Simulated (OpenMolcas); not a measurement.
# Ag⁴⁺ among point charges: CASSCF and CASPT2 levels and susceptibility, part 2 of 2

How does a field of 5 point charges split the states of Ag⁴⁺, and what χT follows?

OpenMolcas 26.06; ANO-RCC-VDZP, DKH2, active space 7 electrons in 5 orbitals (4d), orbitals: per spin and parity. Surroundings: 5 point charges of -2 e arranged as a trigonal bipyramid (D3h), 1.65 Å from the ion, with the axial distance 1.402 Å. The steps go on from the part before.

**5. RASSI: spin-orbit coupling between the states**

Contents of a.inp:

```
&RASSI
NrOfJobIphs=2 10 40
1 2 3 4 5 6 7 8 9 10
1 2 3 4 5 6 7 8 9 10 11 12 13 14 15 16 17 18 19 20 21 22 23 24 25 26 27
28 29 30 31 32 33 34 35 36 37 38 39 40
IphNames
JOB001
JOB002
EJob
SpinOrbit
DIPRint=1.0
SOCoupling=1000.0
Subsets=2
Property=9
'ANGMOM' 1 'ANGMOM' 2 'ANGMOM' 3 'MLTPL  1' 1 'MLTPL  1' 2 'MLTPL  1' 3
'AMFI' 1 'AMFI' 2 'AMFI' 3
SOProperty=3
'ANGMOM' 1 'ANGMOM' 2 'ANGMOM' 3
```

What it wrote:

```text
SPIN-FREE ENERGIES:
  (Shifted by EMIN (a.u.) =      -5321.7336161274)

 SF State       Relative EMIN(au)   Rel lowest level(eV)    D:o, cm**(-1)      L_eff

     1             0.0000000000        0.0000000000              0.0000         2.9
     2             0.0001147555        0.0031226549             25.1859         2.9
     3             0.0050186459        0.1365643117           1101.4655         2.6
    11             0.0078749233        0.2142875784           1728.3459         3.6
    12             0.0078749266        0.2142876682           1728.3466         3.6
     4             0.0204272904        0.5558548895           4483.2720         2.6
     5             0.0204272904        0.5558548895           4483.2720         2.6
    13             0.0230751284        0.6279062329           5064.4053         3.4
    14             0.0230751284        0.6279062329           5064.4053         3.4
     6             0.0659172267        1.7936991162          14467.1590         1.5
    15             0.0757036267        2.0600006261          16615.0256         4.2
    16             0.0769892483        2.0949841736          16897.1869         4.0
    17             0.0770024499        2.0953434071          16900.0843         4.0
     7             0.0838805695        2.2825065757          18409.6571         2.9
     8             0.0838805730        2.2825066702          18409.6578         2.9
    18             0.0872316754        2.3736948114          19145.1398         3.0
    19             0.0872316761        2.3736948315          19145.1400         3.0
    20             0.0933289335        2.5396096575          20483.3333         3.5
    21             0.1037772675        2.8239233097          22776.4775         3.5
    22             0.1037772675        2.8239233097          22776.4775         3.5
    23             0.1174318835        3.1954843404          25773.3193         4.3
    24             0.1174318835        3.1954843404          25773.3193         4.3
    25             0.1176180957        3.2005514320          25814.1882         4.4
    26             0.1178410312        3.2066178143          25863.1169         4.4
    27             0.1230303459        3.3478262621          27002.0398         2.4
    28             0.1230303459        3.3478262621          27002.0398         2.4
    29             0.1517581473        4.1295495615          33307.0634         1.7
     9             0.1619279250        4.4062833099          35539.0716         1.5
    10             0.1619279259        4.4062833363          35539.0718         1.5
    30             0.1665599877        4.5323281589          36555.6919         3.7
    31             0.1665599886        4.5323281842          36555.6921         3.7
    32             0.1733133873        4.7160975246          38037.8918         4.4
    33             0.1733133873        4.7160975246          38037.8918         4.4
    34             0.1743788889        4.7450912978          38271.7423         2.1
    35             0.1755382390        4.7766388231          38526.1903         3.5
    36             0.1755382423        4.7766389114          38526.1910         3.5
    37             0.2093718913        5.6972994036          45951.8187         4.9
    38             0.2093718913        5.6972994036          45951.8187         4.9
    39             0.2098972719        5.7115957386          46067.1264         3.0
    40             0.2387648123        6.4971215308          52402.8192         2.4
Eigenvalues of complex Hamiltonian:
   -----------------------------------
  (Shifted by EMIN (a.u.) =      -5321.7336161274)

 SO State       Relative EMIN(au)   Rel lowest level(eV)    D:o, cm**(-1)     J-value

     1            -0.0160181203        0.0000000000              0.0000         1.6
     2            -0.0160181203        0.0000000000              0.0000         1.6
     3            -0.0110080878        0.1363299289           1099.5750         2.9
     4            -0.0110080878        0.1363299289           1099.5750         2.9
     5            -0.0077099296        0.2260773863           1823.4371         3.3
     6            -0.0077099296        0.2260773863           1823.4371         3.3
     7            -0.0067778489        0.2514405939           2028.0052         2.2
     8            -0.0067778489        0.2514405939           2028.0052         2.2
     9            -0.0043933579        0.3163259003           2551.3404         3.9
    10            -0.0043933579        0.3163259003           2551.3404         3.9
    11             0.0033766781        0.5277593501           4256.6662         2.6
    12             0.0033766781        0.5277593501           4256.6662         2.6
    13             0.0058967596        0.5963342599           4809.7602         2.3
    14             0.0058967596        0.5963342599           4809.7602         2.3
    15             0.0155038471        0.8577564296           6918.2722         3.1
    16             0.0155038471        0.8577564296           6918.2722         3.1
    17             0.0200877231        0.9824900502           7924.3167         2.9
    18             0.0200877231        0.9824900502           7924.3167         2.9
    19             0.0202248742        0.9862221210           7954.4178         2.4
    20             0.0202248742        0.9862221210           7954.4178         2.4
    21             0.0202459057        0.9867944188           7959.0337         3.0
    22             0.0202459057        0.9867944188           7959.0337         3.0
    23             0.0247008760        1.1080203354           8936.7867         2.8
    24             0.0247008760        1.1080203354           8936.7867         2.8
    25             0.0303697203        1.2622774461          10180.9542         2.7
    26             0.0303697203        1.2622774461          10180.9542         2.7
    27             0.0333079123        1.3422297251          10825.8128         2.9
    28             0.0333079123        1.3422297251          10825.8128         2.9
    29             0.0595677591        2.0567965587          16589.1830         2.7
    30             0.0595677591        2.0567965587          16589.1830         2.7
    31             0.0613261844        2.1046457493          16975.1128         2.2
    32             0.0613261844        2.1046457493          16975.1128         2.2
    33             0.0623815833        2.1333646159          17206.7460         2.5
    34             0.0623815833        2.1333646159          17206.7460         2.5
    35             0.0725395296        2.4097764147          19436.1576         3.9
    36             0.0725395296        2.4097764147          19436.1576         3.9
    37             0.0763185184        2.5126079389          20265.5497         2.6
    38             0.0763185184        2.5126079389          20265.5497         2.6
    39             0.0806433481        2.6302925506          21214.7401         2.6
    40             0.0806433481        2.6302925506          21214.7401         2.6
    41             0.0833641282        2.7043287482          21811.8823         2.5
Weights of the five most important spin-orbit-free states for each spin-orbit state.

 SO State  Total energy (au)           Spin-free states, spin, and weights
 -------------------------------------------------------------------------------------------------------
    1        -0.016018       1 1.5  0.4976    2 1.5  0.4918   23 0.5  0.0038   24 0.5  0.0038   33 0.5  0.0015
    2        -0.016018       1 1.5  0.4976    2 1.5  0.4918   23 0.5  0.0038   24 0.5  0.0038   33 0.5  0.0015
    3        -0.011008      11 0.5  0.3337   12 0.5  0.3337    1 1.5  0.0939    2 1.5  0.0866    4 1.5  0.0685
    4        -0.011008      11 0.5  0.3337   12 0.5  0.3337    1 1.5  0.0939    2 1.5  0.0866    4 1.5  0.0685
    5        -0.007710       3 1.5  0.4136   13 0.5  0.1095   14 0.5  0.1095   12 0.5  0.0869   11 0.5  0.0869
    6        -0.007710       3 1.5  0.4136   13 0.5  0.1095   14 0.5  0.1095   12 0.5  0.0869   11 0.5  0.0869
    7        -0.006778       2 1.5  0.4880    1 1.5  0.4870   17 0.5  0.0049   16 0.5  0.0049    7 1.5  0.0047
    8        -0.006778       2 1.5  0.4880    1 1.5  0.4870   17 0.5  0.0049   16 0.5  0.0049    7 1.5  0.0047
    9        -0.004393       3 1.5  0.7530    5 1.5  0.1038    4 1.5  0.1038   20 0.5  0.0118   14 0.5  0.0102
   10        -0.004393       3 1.5  0.7530    5 1.5  0.1038    4 1.5  0.1038   20 0.5  0.0118   14 0.5  0.0102
   11         0.003377       3 1.5  0.3217    2 1.5  0.1952    1 1.5  0.1921   11 0.5  0.1314   12 0.5  0.1314
   12         0.003377       3 1.5  0.3217    2 1.5  0.1952    1 1.5  0.1921   11 0.5  0.1314   12 0.5  0.1314
```

These steps took 11 s in all on 1 thread, shared host.

States without spin-orbit coupling:

```csv
state,degeneracy,E (cm-1),free-ion L (%)
4A1,1,0,F (100)
4A2,1,25,F (100)
4A2,1,1101,F (80)
2E,2,1728,G (50)
4E,2,4483,F (82)
2E,2,5064,H (34)
4A2,1,14467,P (80)
2A2,1,16615,H (75)
2A2,1,16897,G (78)
2A1,1,16900,G (77)
4E,2,18410,F (100)
2E,2,19145,G (56)
2A1,1,20483,G (84)
2E,2,22776,H (41)
2E,2,25773,G (57)
2A1,1,25814,H (69)
2A2,1,25863,H (70)
2E,2,27002,D (80)
2A2,1,33307,P (68)
4E,2,35539,P (82)
2E,2,36556,H (46)
2E,2,38038,H (57)
2A1,1,38272,D (90)
2E,2,38526,G (48)
```

With spin-orbit coupling:

| E (cm-1) | Degeneracy | Label | 2S+1 | g |
| --- | --- | --- | --- | --- |
| 0.0 | 2 | E3/2 | 4 | 0.00 0.00 11.94 |
| 1100 | 2 | E1/2 | 2 | 0.04 0.04 5.85 |
| 1823 | 2 | E3/2 | 4 | 0.00 0.00 4.16 |
| 2028 | 2 | E1/2 | 4 | 0.01 0.01 7.97 |
| 2551 | 2 | E1/2 | 4 | 1.83 5.79 5.79 |
| 4257 | 2 | E3/2 | 4 | 0.00 0.00 2.52 |
| 4810 | 2 | E1/2 | 4 | 0.02 0.02 4.59 |
| 6918 | 2 | E3/2 | 4 | 0.00 0.00 3.80 |
| 7924 | 2 | E1/2 | 4 | 0.50 2.89 2.89 |
| 7954 | 2 | E3/2 | 4 | 0.00 0.00 2.50 |
| 7959 | 2 | E1/2 | 4 | 0.00 0.00 7.41 |
| 8937 | 2 | E1/2 | 4 | 0.39 0.39 2.32 |
| 10181 | 2 | E1/2 | 4 | 0.61 0.61 1.35 |
| 10826 | 2 | E3/2 | 2 | 0.00 0.00 2.92 |
| 16589 | 2 | E1/2 | 2 | 0.00 0.00 8.52 |
| 16975 | 2 | E3/2 | 4 | 0.00 0.00 5.57 |
| 17207 | 2 | E1/2 | 4 | 1.90 3.62 3.62 |
| 19436 | 2 | E1/2 | 2 | 0.08 0.08 1.83 |
| 20266 | 2 | E1/2 | 4 | 0.00 0.00 5.39 |
| 21215 | 2 | E1/2 | 4 | 0.02 0.02 9.30 |
| 21812 | 2 | E3/2 | 4 | 0.00 0.00 3.05 |
| 22881 | 2 | E1/2 | 2 | 0.00 0.00 4.80 |
| 23064 | 2 | E3/2 | 4 | 0.00 0.00 3.27 |
| 23079 | 2 | E1/2 | 4 | 0.09 0.09 1.66 |

The table of states holds 24 of 33 computed; the rest, higher up, is left out. Labels of spin-orbit levels are those of the rotation subgroup (D3 for D3h). Principal g values are given for doublets only; a zero marks a field direction without first-order Zeeman splitting.

Powder χT (cm³ K/mol): 4.46 at 2 K, 4.46 at 5 K, 4.46 at 10 K, 4.47 at 20 K, 4.49 at 50 K, 4.52 at 100 K, 4.54 at 150 K, 4.57 at 200 K, 4.60 at 250 K, 4.62 at 300 K.

**6. CASPT2: IPEA 0.25, imaginary shift 0.1 (closed shells correlated: 4s 4p)**

Contents of a.inp:

```
>>> COPY JOB001 $Project.JobIph
&CASPT2
Multistate=10 1 2 3 4 5 6 7 8 9 10
NoMult
Frozen=14
IPEA=0.25
Imaginary=0.1
MaxIter=60
WThr=0.0 0.3 0.05
PrWF=0.5
NoMix
>>> COPY JOB002 $Project.JobIph
&CASPT2
Multistate=40 1 2 3 4 5 6 7 8 9 10 11 12 13 14 15 16 17 18 19 20 21 22
23 24 25 26 27 28 29 30 31 32 33 34 35 36 37 38 39 40
NoMult
Frozen=14
IPEA=0.25
Imaginary=0.1
MaxIter=60
WThr=0.0 0.3 0.05
PrWF=0.5
NoMix
```

What it wrote:

```text
Orbital specifications:
      -----------------------

      Symmetry species                           1
                                                 a
      Frozen orbitals                           14
      Inactive orbitals                          4
      Active orbitals                            5
      Secondary orbitals                        20
      Deleted orbitals                           0
      Number of basis functions                 43
Type of calculation                        SS-CASPT2
      Fock operator                              state-specific
      IPEA shift                                 0.25
      Real shift                                 0.00
      Imaginary shift                            0.10
      The input orbitals will be transformed to quasi-canonical
Reference energy:       -5321.7336161274
      E2 (Non-variational):      -0.2607370935
      Shift correction:          -0.0001773543
      E2 (Variational):          -0.2609144479
      Total energy:           -5321.9945305753
      Residual norm:              0.0000008430
      Reference weight:           0.95303
      Contributions to the CASPT2 correlation energy
      Active & Virtual Only:         -0.1019721262
      One Inactive Excited:          -0.1148638490
      Two Inactive Excited:          -0.0439011182
Reference energy:       -5321.7335013720
      E2 (Non-variational):      -0.2607269288
      Shift correction:          -0.0001776141
      E2 (Variational):          -0.2609045429
      Total energy:           -5321.9944059149
      Residual norm:              0.0000008930
      Reference weight:           0.95302
      Contributions to the CASPT2 correlation energy
      Active & Virtual Only:         -0.1019947979
      One Inactive Excited:          -0.1148305295
      Two Inactive Excited:          -0.0439016015
::    CASPT2 Root  1     Total energy:  -5321.99453058
::    CASPT2 Root  2     Total energy:  -5321.99440591
::    CASPT2 Root  3     Total energy:  -5321.99187313
::    CASPT2 Root  4     Total energy:  -5321.97771119
::    CASPT2 Root  5     Total energy:  -5321.97771280
::    CASPT2 Root  6     Total energy:  -5321.93357879
::    CASPT2 Root  7     Total energy:  -5321.92529006
::    CASPT2 Root  8     Total energy:  -5321.92466215
::    CASPT2 Root  9     Total energy:  -5321.85574564
::    CASPT2 Root 10     Total energy:  -5321.85574910
Orbital specifications:
      -----------------------

      Symmetry species                           1
                                                 a
      Frozen orbitals                           14
      Inactive orbitals                          4
      Active orbitals                            5
      Secondary orbitals                        20
      Deleted orbitals                           0
      Number of basis functions                 43
Type of calculation                        SS-CASPT2
      Fock operator                              state-specific
      IPEA shift                                 0.25
      Real shift                                 0.00
      Imaginary shift                            0.10
      The input orbitals will be transformed to quasi-canonical
Reference energy:       -5321.7257412042
      E2 (Non-variational):      -0.2552742934
      Shift correction:          -0.0000956319
      E2 (Variational):          -0.2553699254
      Total energy:           -5321.9811111296
      Residual norm:              0.0000008759
      Reference weight:           0.95686
      Contributions to the CASPT2 correlation energy
      Active & Virtual Only:         -0.1005122564
      One Inactive Excited:          -0.1094561615
      Two Inactive Excited:          -0.0453058755
Reference energy:       -5321.7257412009
      E2 (Non-variational):      -0.2552556819
      Shift correction:          -0.0000952629
      E2 (Variational):          -0.2553509447
      Total energy:           -5321.9810921456
      Residual norm:              0.0000008561
      Reference weight:           0.95688
      Contributions to the CASPT2 correlation energy
      Active & Virtual Only:         -0.1005017211
      One Inactive Excited:          -0.1094379327
      Two Inactive Excited:          -0.0453160280
::    CASPT2 Root  1     Total energy:  -5321.98111113
::    CASPT2 Root  2     Total energy:  -5321.98109215
::    CASPT2 Root  3     Total energy:  -5321.97297193
::    CASPT2 Root  4     Total energy:  -5321.97297222
::    CASPT2 Root  5     Total energy:  -5321.92607073
::    CASPT2 Root  6     Total energy:  -5321.92395317
::    CASPT2 Root  7     Total energy:  -5321.92387175
::    CASPT2 Root  8     Total energy:  -5321.91945634
::    CASPT2 Root  9     Total energy:  -5321.91945160
::    CASPT2 Root 10     Total energy:  -5321.91490332
::    CASPT2 Root 11     Total energy:  -5321.90826248
::    CASPT2 Root 12     Total energy:  -5321.90814222
::    CASPT2 Root 13     Total energy:  -5321.88062929
::    CASPT2 Root 14     Total energy:  -5321.88072103
::    CASPT2 Root 15     Total energy:  -5321.88896247
::    CASPT2 Root 16     Total energy:  -5321.88886087
::    CASPT2 Root 17     Total energy:  -5321.88852168
::    CASPT2 Root 18     Total energy:  -5321.88852989
::    CASPT2 Root 19     Total energy:  -5321.86210983
::    CASPT2 Root 20     Total energy:  -5321.85985909
::    CASPT2 Root 21     Total energy:  -5321.85984831
::    CASPT2 Root 22     Total energy:  -5321.84938177
::    CASPT2 Root 23     Total energy:  -5321.84931619
::    CASPT2 Root 24     Total energy:  -5321.85550791
::    CASPT2 Root 25     Total energy:  -5321.84760148
::    CASPT2 Root 26     Total energy:  -5321.84765537
::    CASPT2 Root 27     Total energy:  -5321.81189565
::    CASPT2 Root 28     Total energy:  -5321.81189499
::    CASPT2 Root 29     Total energy:  -5321.82131707
::    CASPT2 Root 30     Total energy:  -5321.79315338
```

This run: 5.2 s of run time, 1 thread, shared host.

SS-CASPT2: lowest energy less the reference's lowest, -0.2609 hartree; reference weights 0.903 to 0.957.

Spin-free states, with their symmetry labels:

```csv
state,degeneracy,E (cm-1),free-ion L (%)
4A1,1,0,F (100)
4A2,1,27,F (100)
4A2,1,583,F (80)
2E,2,2947,G (50)
4E,2,3691,F (82)
2E,2,4732,H (34)
4A2,1,13377,P (80)
2A2,1,15025,H (75)
4E,2,15265,F (100)
2A2,1,15490,G (78)
2A1,1,15508,G (77)
2E,2,16477,G (56)
2A1,1,17476,G (84)
2E,2,18947,H (41)
2A1,1,23170,H (69)
2A2,1,23192,H (70)
2E,2,23265,D (80)
2E,2,24988,G (57)
2A2,1,29063,P (68)
2E,2,29558,H (46)
4E,2,30459,P (82)
2A1,1,30512,D (90)
2E,2,31864,H (57)
2E,2,32241,G (48)
```

With spin-orbit coupling:

```
E (cm-1)  Degeneracy  Label  2S+1                g
       0           2   E3/2     4  0.00 0.00 11.94
    1530           2   E3/2     4   0.00 0.00 4.66
    1670           2   E1/2     2   0.15 0.15 5.85
    1940           2   E1/2     4   1.82 5.87 5.87
    1990           2   E1/2     4   0.13 0.13 7.96
    4390           2   E3/2     4   0.00 0.00 1.94
    4800           2   E1/2     4   0.02 0.02 5.00
    6230           2   E3/2     4   0.00 0.00 3.94
    7120           2   E1/2     4   0.61 3.18 3.18
    7750           2   E1/2     4   0.00 0.00 7.00
    7800           2   E3/2     4   0.00 0.00 2.91
    8270           2   E1/2     4   0.31 0.31 2.63
    9600           2   E1/2     2   0.02 0.02 0.94
   11100           2   E3/2     2   0.00 0.00 2.49
   14580           2   E1/2     4   0.01 0.01 8.89
   15560           2   E3/2     4   0.00 0.00 5.31
   15840           2   E1/2     4   1.84 3.37 3.37
   17460           2   E1/2     4   0.01 0.01 5.72
   17670           2   E1/2     2   0.70 0.70 1.71
   18790           2   E1/2     4   0.00 0.00 8.93
   18930           2   E3/2     4   0.00 0.00 2.57
   19890           2   E1/2     4   0.06 0.06 1.48
   20520           2   E3/2     2   0.00 0.00 3.97
   20650           2   E1/2     2   0.01 0.01 4.91
```

Powder χT (cm³ K/mol): 4.45 at 2 K, 4.46 at 5 K, 4.46 at 10 K, 4.47 at 20 K, 4.48 at 50 K, 4.52 at 100 K, 4.55 at 150 K, 4.58 at 200 K, 4.61 at 250 K, 4.64 at 300 K.

**7. The methods side by side**

A. CASSCF
B. SS-CASPT2, IPEA 0.25, imaginary shift 0.1 (closed shells correlated: 4s 4p)

```csv
method,ground state,first state of that spin (cm-1),first gap with spin-orbit (cm-1),χT at 300 K
A,4A1,4A2 25.19,1099.6,4.62
B,4A1,4A2 27.36,1533.4,4.64
```

**8. Outcome**

The summary covers parts 1 to 2.

| quantity | value |
| --- | --- |
| method | SS-CASPT2, IPEA 0.25, imaginary shift 0.1 (closed shells correlated: 4s 4p) |
| spin-free ground state | 4A1, 1-fold in its orbital part |
| first state of the same spin within the active space | 4A2 at 27.4 cm⁻¹ |
| lowest level | 2-fold E3/2, g = 0.00, 0.00, 11.94 |
| next level | 1533.4 cm⁻¹ |
| χT at 300 K | 4.64 cm³ K/mol |
| effective moment at 300 K | 6.09 μB |

Cost by method:

```csv
method,time of its own steps,time with the reference
A. CASSCF,11 s,11 s
"B. SS-CASPT2, IPEA 0.25, imaginary shift 0.1, +4s 4p",5.2 s,17 s
```

Times are of one thread on a shared host.

**Reading.** The spin-free ground state (4A1) comes to 100 % from free-ion F terms and keeps the highest spin of the shell. χT at 300 K is 4.64, against 1.88 cm³ K/mol for the spin alone, so orbital moment adds to it. An active space of the d shell alone favours high spin; real ions in strong fields can be low spin. CASPT2 does not keep the components of a term degenerate, and the means are used. The field of point charges can differ much from that of real complexes. With metal d orbitals alone active, the gaps between spin states are rough; where two lie within a few thousand cm-1, their order is open. Point charges carry no covalency, so the field is a model and not that of real ligands.
